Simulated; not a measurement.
**Nb2B3: one candidate structure**

Aim: relax Nb2B3 from this start, structure listed in a database for this formula (Cmcm, No. 63), and see where it ends.

Method: DFT PBE, scalar-relativistic, plane waves, PAW.

### Step 1. Starting point

The structure is orthorhombic, space group Cmcm (No. 63). The conventional cell has a = 3.322 Å, b = 19.582 Å, c = 3.138 Å, α = 90.00°, β = 90.00°, γ = 90.00°. Around Nb (site symmetry m2m) lie 12 B at 2.45 to 2.51 Å. Nb (site symmetry m2m) is surrounded by 7 B at 2.38 to 2.60 Å. Around B (site symmetry m2m) lie 3 B at 1.81 to 1.82 Å and 6 Nb at 2.45 to 2.46 Å. Around B (site symmetry m2m) lie 3 B at 1.82 to 1.84 Å and 6 Nb at 2.38 to 2.46 Å. B (site symmetry m2m) is surrounded by 2 B at 1.84 Å and 7 Nb at 2.40 to 2.60 Å.

Coordinates:

```cif
data_structure
_symmetry_space_group_name_H-M 'P 1'
_symmetry_Int_Tables_number 1
_cell_length_a 9.9311
_cell_length_b 9.9311
_cell_length_c 3.1380
_cell_angle_alpha 90.000
_cell_angle_beta 90.000
_cell_angle_gamma 160.745
_cell_volume 102.06
loop_
_atom_site_label
_atom_site_type_symbol
_atom_site_fract_x
_atom_site_fract_y
_atom_site_fract_z
_atom_site_occupancy
Nb1 Nb 0.56892 0.43108 0.75000 1
Nb2 Nb 0.43108 0.56892 0.25000 1
Nb3 Nb 0.29762 0.70238 0.75000 1
Nb4 Nb 0.70238 0.29762 0.25000 1
B1 B 0.97709 0.02291 0.75000 1
B2 B 0.02291 0.97709 0.25000 1
B3 B 0.88434 0.11566 0.75000 1
B4 B 0.11566 0.88434 0.25000 1
B5 B 0.16493 0.83507 0.75000 1
B6 B 0.83507 0.16493 0.25000 1
```

### Step 2. A first look at the start

Contents of input.yaml:

```yaml
crystal:
  lattice:
    - [1.660929665, -9.79124629, 0.0]
    - [1.660929665, 9.79124629, 0.0]
    - [0.0, 0.0, 3.13795583]
  atoms:
    - { symbol: Nb, position: [0.56892007, 0.43107993, 0.75] }
    - { symbol: Nb, position: [0.43107993, 0.56892007, 0.25] }
    - { symbol: Nb, position: [0.29762113, 0.70237888, 0.75] }
    - { symbol: Nb, position: [0.70237888, 0.29762113, 0.25] }
    - { symbol: B, position: [0.97709186, 0.02290813, 0.75] }
    - { symbol: B, position: [0.02290813, 0.97709186, 0.25] }
    - { symbol: B, position: [0.8843428, 0.1156572, 0.75] }
    - { symbol: B, position: [0.1156572, 0.8843428, 0.25] }
    - { symbol: B, position: [0.16492606, 0.83507394, 0.75] }
    - { symbol: B, position: [0.83507394, 0.16492606, 0.25] }
basis:
  ecutwfc: 420
kpoints:
  mp_grid: { grid: [6, 6, 6] }
hamiltonian:
  xc: pbe
scf:
  occupations: { method: gaussian, width: 0.1 }
  lower_state_search: "off"
output:
  forces: true
  stress: true
  eigenvalues: true
```

The run is started by

```
$ dft run input.yaml --threads 1 --pin off --max-ram 2560MiB --backend cpu --events-out ev --progress --plain --runs-dir out
```

Standard output (excerpt; [...] marks lines left out):

```text
Warning: RAYON_NUM_THREADS=1 ignored (pool sized by the plan → 1); use --threads N
[...]
Pseudopotentials: kind: paw
Pseudopotential: Nb, paw, valence charge 13, recommended cutoff 420 eV (normal), Nb.paw
Pseudopotential: B, paw, valence charge 3, recommended cutoff 420 eV (normal), B.paw
Functional definition: PBE
[...]
Crystal: 10 atoms, lattice volume = 102.062 Å³
Basis set: ecut = 420 eV, 1999 PW (Γ), FFT grids on a1+a2, a2, a3, exchange–correlation on 48×144×48 points (8 copies of the dense FFT grid, shifted against one another)
Bands: 45, of which v1, the nominal top of the filled ones, is band 35 counted from 1 (34 counted from 0)
Symmetry: 8 space group operations
[...]
Entropy (-TS):   -0.019473 eV (-1.947 meV/atom)
Fermi energy:    18.001086 eV
[...]
--- Forces (eV/Å), atoms counted from 1 ---
  atom   1  Nb    -0.00000000    -0.13017542     0.00000000
  atom   2  Nb     0.00000000     0.13017542     0.00000000
  atom   3  Nb     0.00000000    -0.02280413     0.00000000
  atom   4  Nb    -0.00000000     0.02280413     0.00000000
  atom   5  B      0.00000000     0.00272702     0.00000000
  atom   6  B     -0.00000000    -0.00272702     0.00000000
  atom   7  B      0.00000000     0.00413547     0.00000000
  atom   8  B     -0.00000000    -0.00413547     0.00000000
[...]
--- Stress (GPa, compression-positive) ---
       -1.596814      -0.000000       0.000000
       -0.000000      -1.375925      -0.000000
        0.000000      -0.000000      -2.209323
  P = ⅓ Tr σ = -1.7274 GPa (-17.274 kbar)
--- Band table (eV; the first three rows and the last of 52) ---
[...]
```

Run time: 7.1 s. Hardware: 1 thread of Intel Xeon 6975P-C (Granite Rapids), shared host; peak memory 0.49 GiB.

From the probe: pressure -1.7 GPa, largest force 0.13 eV/Å, gap on this mesh none (metal). The gap decides the next run's mesh: 12×12×12 points.

(Continued in part 2 of 3.)
